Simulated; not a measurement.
**InH₂+ (triplet): correlated methods under varied settings at scale of all distances = 1.282**

What do other methods and options give for InH₂+ (triplet) at this geometry, and how long do they take?

Program: an electronic-structure code, Gaussian basis. Level of theory: the settings change from run to run. These are calculated values, not measurements.

12 further runs of the same task are left out: 9 that didn't finish, 3 set aside as unsound or not needed.

## (1) The system

The geometry derives from a PBE0/def2-TZVP stationary point (not a proven minimum). All distances are scaled together. No spin-orbit coupling is included. Elements past krypton take def2 core potentials.

3 atoms, charge 1, spin multiplicity 3.

Atoms are counted from 1 here; the program's logs count them from 0.

No contacts short enough for the rule that draws bonds.

## (2) CCSDT on ROHF/def2-SVP

Input file in.yaml:

```yaml
crystal:
  periodic: [false, false, false]
  atoms:
    - {symbol: In, position_ang: [0.000000, 0.000000, -0.035388]}
    - {symbol: H, position_ang: [0.000000, 1.465702, 2.015579]}
    - {symbol: H, position_ang: [0.000000, -1.465702, 2.015579]}
basis:
  gaussian: {orbitals: def2-SVP}
total_charge: 1
magnetization: {spin_polarized: false, initial_magnetization: 2}
correlation: {method: ccsdt, electrons: outside_noble_gas}
scf: {omitted_lower_state_checks: [cluster_reference]}
```

Run with:

```
$ dft run in.yaml --threads 1 --pin off --events-out ev --progress --plain --max-ram 2393MiB
```

Log (excerpt; [...] marks lines left out):

```text
Functional definition: HF
  name "HF"
  cite "Fock, Z. Phys. 61, 126 (1930) doi:10.1007/BF01340294"
  parent pbe
[...]
767 factors; integrals over basis functions are off by at most 1.2e-7 eV
[...]
mean field -5170.36706371 eV, -190.0074849905 hartree, gradient 1.3e-6 eV, S^2 2.000000; 0 other end points of the search recorded, 0 dependent functions left out
9 core orbitals not correlated: weight in the atoms' cores, before any rotation towards them, 1.000 or more for the frozen orbitals, at most 0.000 for the correlated occupied ones
reference -5170.36706371 eV, -190.0074849905 hartree; 3, 1 occupied and 24, 26 virtual orbitals, 767 factors
second order -0.64966584 eV of doubles, -0.03352913 eV of singles
cycle   1  -0.88945972 eV  change   -2.0e-1 eV  update   5.7e-2
[...]
cycle  15  -1.05673461 eV  change   -8.8e-8 eV  update   3.5e-7
Total energy: -5171.42379831 eV, -190.0463192711 hartree
Checks for a lower state left out: cluster_reference
```

Wall time 7 s (1 thread of Intel Xeon at 2.50GHz, shared host).

From the report: correlation -1.0567 eV; T1 0.045; largest double amplitude 0.10.

## (3) CCSDT on ROHF/def2-mTZVP

Edit in.yaml of step 2 so:

```diff
@@ -7,3 +7,3 @@
 basis:
-  gaussian: {orbitals: def2-SVP}
+  gaussian: {orbitals: def2-mTZVP}
 total_charge: 1
@@ -11,2 +11,2 @@
 correlation: {method: ccsdt, electrons: outside_noble_gas}
-scf: {omitted_lower_state_checks: [cluster_reference]}
+output: {forces: true}
```

Launched as before.

Log (excerpt; [...] marks lines left out):

```text
Functional definition: HF
  name "HF"
  cite "Fock, Z. Phys. 61, 126 (1930) doi:10.1007/BF01340294"
  parent pbe
[...]
872 factors; integrals over basis functions are off by at most 1.5e-7 eV
[...]
mean field -5170.46402976 eV, -190.0110484271 hartree, gradient 3.8e-6 eV, S^2 2.000000; 0 other end points of the search recorded, 0 dependent functions left out
[...]
9 core orbitals not correlated: weight in the atoms' cores, before any rotation towards them, 1.000 or more for the frozen orbitals, at most 0.000 for the correlated occupied ones
reference -5170.46402976 eV, -190.0110484271 hartree; 3, 1 occupied and 30, 32 virtual orbitals, 872 factors
second order -0.66221913 eV of doubles, -0.03294352 eV of singles
cycle   1  -0.89631850 eV  change   -2.0e-1 eV  update   5.6e-2
[...]
cycle  15  -1.05990798 eV  change    6.2e-8 eV  update   2.8e-7
[...]
Total energy: -5171.52393773 eV, -190.0499993268 hartree
Atom 0 at     0.000000     0.000000    -0.035388 Å, force    -0.000000    -0.000000     0.039846 eV/Å
Atom 1 at     0.000000     1.465702     2.015579 Å, force     0.000000     0.004121    -0.019923 eV/Å
Atom 2 at     0.000000    -1.465702     2.015579 Å, force    -0.000000    -0.004121    -0.019923 eV/Å
Dipole moment:     0.000000     0.000000     0.104456 e Å
```

Wall time 28 s (1 thread of Intel Xeon at 2.50GHz, shared host).

From the report: correlation -1.0599 eV; T1 0.043; largest double amplitude 0.10.

## (4) CASSCF(4,9)/def2-mTZVP

Edit in.yaml of step 3 so:

```diff
@@ -10,3 +10,5 @@
 magnetization: {spin_polarized: false, initial_magnetization: 2}
-correlation: {method: ccsdt, electrons: outside_noble_gas}
+correlation: {active_space: {window: {electrons: 4, orbitals: 9}, states: [{multiplicity: 3, weights: [1, 1, 0.5]}, {multiplicity: 5, weights: [1]}], root: 1}}
+accuracy: high
+scf: {lower_state_search: off}
 output: {forces: true}
```

Same command.

Log (excerpt; [...] marks lines left out):

```text
Functional definition: HF
  name "HF"
  cite "Fock, Z. Phys. 61, 126 (1930) doi:10.1007/BF01340294"
  parent pbe
[...]
899 factors; integrals over basis functions are off by at most 3.0e-9 eV
[...]
mean field -5170.46402976 eV, -190.0110484273 hartree, gradient 4.1e-8 eV, S^2 2.000000; 0 other end points of the search recorded, 0 dependent functions left out
reference -5170.46402976 eV, -190.0110484273 hartree; 12, 10 occupied and 30, 32 virtual orbitals, 899 factors
state -5171.32843279 eV, -190.0428146527 hartree
state -5167.48120042 eV, -189.9014314708 hartree
state -5167.38439379 eV, -189.8978738929 hartree
state -5166.43117579 eV, -189.8628437773 hartree
[...]
WARN: the results are in doubt because the forces break the atoms' symmetry
Total energy: -5167.48120042 eV, -189.9014314708 hartree
Atom 0 at     0.000000     0.000000    -0.035388 Å, force    -0.000000     0.996856     0.517651 eV/Å
Atom 1 at     0.000000     1.465702     2.015579 Å, force     0.000000    -0.682390    -0.956279 eV/Å
Atom 2 at     0.000000    -1.465702     2.015579 Å, force     0.000000    -0.314466     0.438628 eV/Å
Dipole moment:    -0.000000    -0.196587     0.039445 e Å
In doubt: the forces break the atoms' symmetry
Checks for a lower state left out: stability, starts, cluster_reference, orbital_swaps, neighbouring_geometries, increment
```

Run time: 25 s. Hardware: 1 thread of Intel Xeon at 2.50GHz, shared host.

From the report: 1,296 determinants; active occupations (of the averaged states) 1.33, 1.08, 1.05, 0.30, 0.14, 0.10, 0.00, 0.00, 0.00. The program marks this result as in doubt; its last lines say why.

## (5) HF/def2-SVPD

Input file in.yaml:

```yaml
crystal:
  periodic: [false, false, false]
  atoms:
    - {symbol: In, position_ang: [0.000000, 0.000000, -0.035388]}
    - {symbol: H, position_ang: [0.000000, 1.465702, 2.015579]}
    - {symbol: H, position_ang: [0.000000, -1.465702, 2.015579]}
basis:
  gaussian: {orbitals: def2-SVPD}
total_charge: 1
magnetization: {spin_polarized: false, initial_magnetization: 2}
hamiltonian: {xc: hf}
output: {forces: true, orbitals: {seedname: orbitals}}
```

Launched as before.

Log (excerpt; [...] marks lines left out):

```text
Functional definition: HF
  name "HF"
  cite "Fock, Z. Phys. 61, 126 (1930) doi:10.1007/BF01340294"
  parent pbe
[...]
584 factors; integrals over basis functions are off by at most 3.3e-4 eV
[...]
mean field -5170.41898412 eV, -190.0093930306 hartree, gradient 2.1e-5 eV, S^2 2.000000; 0 other end points of the search recorded, 0 dependent functions left out
[...]
reference -5170.41898412 eV, -190.0093930306 hartree; 12, 10 occupied and 36, 38 virtual orbitals, 584 factors
Total energy: -5170.41898412 eV, -190.0093930306 hartree
Atom 0 at     0.000000     0.000000    -0.035388 Å, force    -0.000000    -0.000000    -0.403538 eV/Å
Atom 1 at     0.000000     1.465702     2.015579 Å, force     0.000000     0.157883     0.201769 eV/Å
Atom 2 at     0.000000    -1.465702     2.015579 Å, force     0.000000    -0.157883     0.201769 eV/Å
Dipole moment:    -0.000000    -0.000000     0.180217 e Å
```

It took 3.8 s on 1 thread of Intel Xeon at 2.50GHz, shared host.

## (6) HF/def2-SVPD

Edit in.yaml of step 5 so:

```diff
@@ -11,2 +11,3 @@
 hamiltonian: {xc: hf}
+accuracy: high
 output: {forces: true, orbitals: {seedname: orbitals}}
```

Same command.

Log (excerpt; [...] marks lines left out):

```text
Functional definition: HF
  name "HF"
  cite "Fock, Z. Phys. 61, 126 (1930) doi:10.1007/BF01340294"
  parent pbe
[...]
1117 factors; integrals over basis functions are off by at most 2.8e-9 eV
[...]
mean field -5170.41899497 eV, -190.0093934293 hartree, gradient 1.0e-8 eV, S^2 2.000000; 0 other end points of the search recorded, 0 dependent functions left out
[...]
reference -5170.41899497 eV, -190.0093934293 hartree; 12, 10 occupied and 36, 38 virtual orbitals, 1117 factors
Total energy: -5170.41899497 eV, -190.0093934293 hartree
Atom 0 at     0.000000     0.000000    -0.035388 Å, force     0.000000    -0.000000    -0.403520 eV/Å
Atom 1 at     0.000000     1.465702     2.015579 Å, force     0.000000     0.157872     0.201760 eV/Å
Atom 2 at     0.000000    -1.465702     2.015579 Å, force     0.000000    -0.157872     0.201760 eV/Å
Dipole moment:    -0.000000    -0.000000     0.180216 e Å
```

Wall time 6.5 s (1 thread of Intel Xeon at 2.50GHz, shared host).

## (7) BCCD on ROHF/def2-mTZVP

Input file in.yaml:

```yaml
crystal:
  periodic: [false, false, false]
  atoms:
    - {symbol: In, position_ang: [0.000000, 0.000000, -0.035388]}
    - {symbol: H, position_ang: [0.000000, 1.465702, 2.015579]}
    - {symbol: H, position_ang: [0.000000, -1.465702, 2.015579]}
basis:
  gaussian: {orbitals: def2-mTZVP, point_charges: [{charge: -0.50, position_ang: [4.458, -0.946, 0.366]}]}
total_charge: 1
magnetization: {spin_polarized: false, initial_magnetization: 2}
correlation: {method: bccd, electrons: valence, diis_vectors: 12}
output: {forces: true}
```

The command is unchanged.

Log (excerpt; [...] marks lines left out):

```text
Functional definition: HF
  name "HF"
  cite "Fock, Z. Phys. 61, 126 (1930) doi:10.1007/BF01340294"
  parent pbe
[...]
509 factors; integrals over basis functions are off by at most 1.2e-4 eV
[...]
mean field -5172.04606827 eV, -190.0691872701 hartree, gradient 8.5e-7 eV, S^2 2.000000; 0 other end points of the search recorded, 0 dependent functions left out
4 core orbitals not correlated: weight in the atoms' cores, before any rotation towards them, 1.000 or more for the frozen orbitals, at most 0.000 for the correlated occupied ones
reference -5172.04606827 eV, -190.0691872701 hartree; 8, 6 occupied and 30, 32 virtual orbitals, 509 factors
second order -2.22217145 eV of doubles, -0.03387794 eV of singles
cycle   1  -2.47590986 eV  change   -2.2e-1 eV  update   6.3e-2
[...]
cycle  13  -2.65327605 eV  change   -1.0e-6 eV  update   1.8e-6
[...]
Total energy: -5174.69934432 eV, -190.1666933665 hartree
Atom 0 at     0.000000     0.000000    -0.035388 Å, force     0.327293    -0.071769     0.044463 eV/Å
Atom 1 at     0.000000     1.465702     2.015579 Å, force     0.007540     0.010882    -0.008666 eV/Å
Atom 2 at     0.000000    -1.465702     2.015579 Å, force     0.010194    -0.011456    -0.012890 eV/Å
Dipole moment:     0.093840    -0.023328     0.104724 e Å
```

It took 15 s on 1 thread of Intel Xeon at 2.50GHz, shared host.

From the report: correlation -2.6533 eV; largest double amplitude 0.09.

## (8) CCSDT(Q)/B on ROHF/def2-mTZVP

Input file in.yaml:

```yaml
crystal:
  periodic: [false, false, false]
  atoms:
    - {symbol: In, position_ang: [0.000000, 0.000000, -0.035388]}
    - {symbol: H, position_ang: [0.000000, 1.465702, 2.015579]}
    - {symbol: H, position_ang: [0.000000, -1.465702, 2.015579]}
basis:
  gaussian: {orbitals: def2-mTZVP}
total_charge: 1
magnetization: {spin_polarized: false, initial_magnetization: 2}
hamiltonian: {pseudopotentials: {relativity: none}}
correlation: {method: ccsdt_q_b, electrons: outside_noble_gas}
```

Launched as before.

Log (excerpt; [...] marks lines left out):

```text
Functional definition: HF
  name "HF"
  cite "Fock, Z. Phys. 61, 126 (1930) doi:10.1007/BF01340294"
  parent pbe
[...]
872 factors; integrals over basis functions are off by at most 1.5e-7 eV
[...]
mean field -5170.46402976 eV, -190.0110484271 hartree, gradient 3.8e-6 eV, S^2 2.000000; 0 other end points of the search recorded, 0 dependent functions left out
[...]
9 core orbitals not correlated: weight in the atoms' cores, before any rotation towards them, 1.000 or more for the frozen orbitals, at most 0.000 for the correlated occupied ones
reference -5170.46402976 eV, -190.0110484271 hartree; 3, 1 occupied and 30, 32 virtual orbitals, 872 factors
second order -0.66221913 eV of doubles, -0.03294352 eV of singles
cycle   1  -0.89631851 eV  change   -2.0e-1 eV  update   5.6e-2
[...]
cycle  15  -1.05990805 eV  change    5.5e-8 eV  update   2.8e-7
perturbative correction -0.00002586 eV, -0.0000009503 hartree
Total energy: -5171.52396367 eV, -190.0500002799 hartree
```

It took 10 s on 1 thread of Intel Xeon at 2.50GHz, shared host.

From the report: correlation -1.0599 eV; T1 0.043; largest double amplitude 0.10.

## (9) NEVPT2(2,10)/def2-SVP

Input file in.yaml:

```yaml
crystal:
  periodic: [false, false, false]
  atoms:
    - {symbol: In, position_ang: [0.000000, 0.000000, -0.035388]}
    - {symbol: H, position_ang: [0.000000, 1.465702, 2.015579]}
    - {symbol: H, position_ang: [0.000000, -1.465702, 2.015579]}
basis:
  gaussian: {orbitals: def2-SVP}
total_charge: 1
magnetization: {spin_polarized: false, initial_magnetization: 2}
correlation: {method: sc_nevpt2, electrons: outside_noble_gas, active_space: {window: {electrons: 2, orbitals: 10}}}
accuracy: high
```

The command is unchanged.

Log:

```text
Functional definition: HF
  name "HF"
  cite "Fock, Z. Phys. 61, 126 (1930) doi:10.1007/BF01340294"
  parent pbe
  exchange = exact_x
  correlation = 0
822 factors; integrals over basis functions are off by at most 2.0e-9 eV
mean field evaluation 1: about -5169.2896 eV, gradient 5.5e0 eV
mean field evaluation 2: about -5169.2936 eV, gradient 5.5e0 eV
mean field evaluation 4: about -5170.3112 eV, gradient 1.5e0 eV
mean field evaluation 8: about -5170.3671 eV, gradient 1.8e-4 eV
mean field -5170.36706374 eV, -190.0074849918 hartree, gradient 2.7e-8 eV, S^2 2.000000; 0 other end points of the search recorded, 0 dependent functions left out
reference -5170.36706374 eV, -190.0074849918 hartree; 12, 10 occupied and 24, 26 virtual orbitals, 822 factors
state -5170.37041024 eV, -190.0076079732 hartree
state -5170.37041024 eV, -190.0076079732 hartree; corrected -5170.87445139 eV, -190.0261311441 hartree
WARN: 8 active orbitals are nearly empty or full. The corrections depend on them more than the energy does, and are more stable in an active space without them
Total energy: -5170.87445139 eV, -190.0261311441 hartree
```

Wall time 66 s (1 thread of Intel Xeon at 2.50GHz, shared host).

From the report: 34 determinants; active occupations 1.00, 1.00, 0.00, 0.00, 0.00, 0.00, 0.00, 0.00, 0.00, 0.00. The report marks this result as in doubt.

## (10) CISD/def2-SVP

Edit in.yaml of step 9 so:

```diff
@@ -10,3 +10,3 @@
 magnetization: {spin_polarized: false, initial_magnetization: 2}
-correlation: {method: sc_nevpt2, electrons: outside_noble_gas, active_space: {window: {electrons: 2, orbitals: 10}}}
-accuracy: high
+correlation: {active_space: {ras: {orbitals: [10, 2, 24], electrons: 22, max_holes: 2, max_particles: 2}, fixed_orbitals: true}}
+output: {forces: true}
```

Launched as before.

Log (excerpt; [...] marks lines left out):

```text
Functional definition: HF
  name "HF"
  cite "Fock, Z. Phys. 61, 126 (1930) doi:10.1007/BF01340294"
  parent pbe
[...]
441 factors; integrals over basis functions are off by at most 5.3e-4 eV
[...]
mean field -5170.36702997 eV, -190.0074837506 hartree, gradient 1.5e-6 eV, S^2 2.000000; 0 other end points of the search recorded, 0 dependent functions left out
reference -5170.36702997 eV, -190.0074837506 hartree; 12, 10 occupied and 24, 26 virtual orbitals, 441 factors
state -5172.45619764 eV, -190.0842592464 hartree
[...]
Total energy: -5172.45619764 eV, -190.0842592464 hartree
Atom 0 at     0.000000     0.000000    -0.035388 Å, force    -0.000000     0.000000     0.145525 eV/Å
Atom 1 at     0.000000     1.465702     2.015579 Å, force     0.000000    -0.034725    -0.072762 eV/Å
Atom 2 at     0.000000    -1.465702     2.015579 Å, force    -0.000000     0.034725    -0.072762 eV/Å
Dipole moment:    -0.000000    -0.000000     0.103062 e Å
```

It took 76 s on 1 thread of Intel Xeon at 2.50GHz, shared host.

From the report: 125,248 determinants.

## (11) All runs side by side

 † marks a result that the program doubts.

| level | correlated | functions | energy (eV) | time |
| --- | --- | --- | --- | --- |
| CCSDT on ROHF/def2-SVP | outside noble gas | 36 | -5171.4238 | 7 s |
| CCSDT on ROHF/def2-mTZVP | outside noble gas | 42 | -5171.5239 | 28 s |
| CASSCF(4,9)/def2-mTZVP (excited root 1 of an average) † |  | 42 | -5167.4812 | 25 s |
| HF/def2-SVPD |  | 48 | -5170.4190 | 3.8 s |
| HF/def2-SVPD |  | 48 | -5170.4190 | 6.5 s |
| BCCD on ROHF/def2-mTZVP (beside a point charge) | valence | 42 | -5174.6993 | 15 s |
| CCSDT(Q)/B on ROHF/def2-mTZVP | outside noble gas | 42 | -5171.5240 | 10 s |
| NEVPT2(2,10)/def2-SVP † | outside noble gas | 36 | -5170.8745 | 66 s |
| CISD/def2-SVP | all | 36 | -5172.4562 | 76 s |

## (12) Summary of results

```
quantity                value
    runs                    9
quickest  HF/def2-SVPD, 3.8 s
 slowest  CISD/def2-SVP, 76 s
```

In words: Total energies in different bases, with other cores or another treatment of relativity can't be set against each other. CISD/def2-SVP took 20 times as long as HF/def2-SVPD; the jobs differ in more than the method.
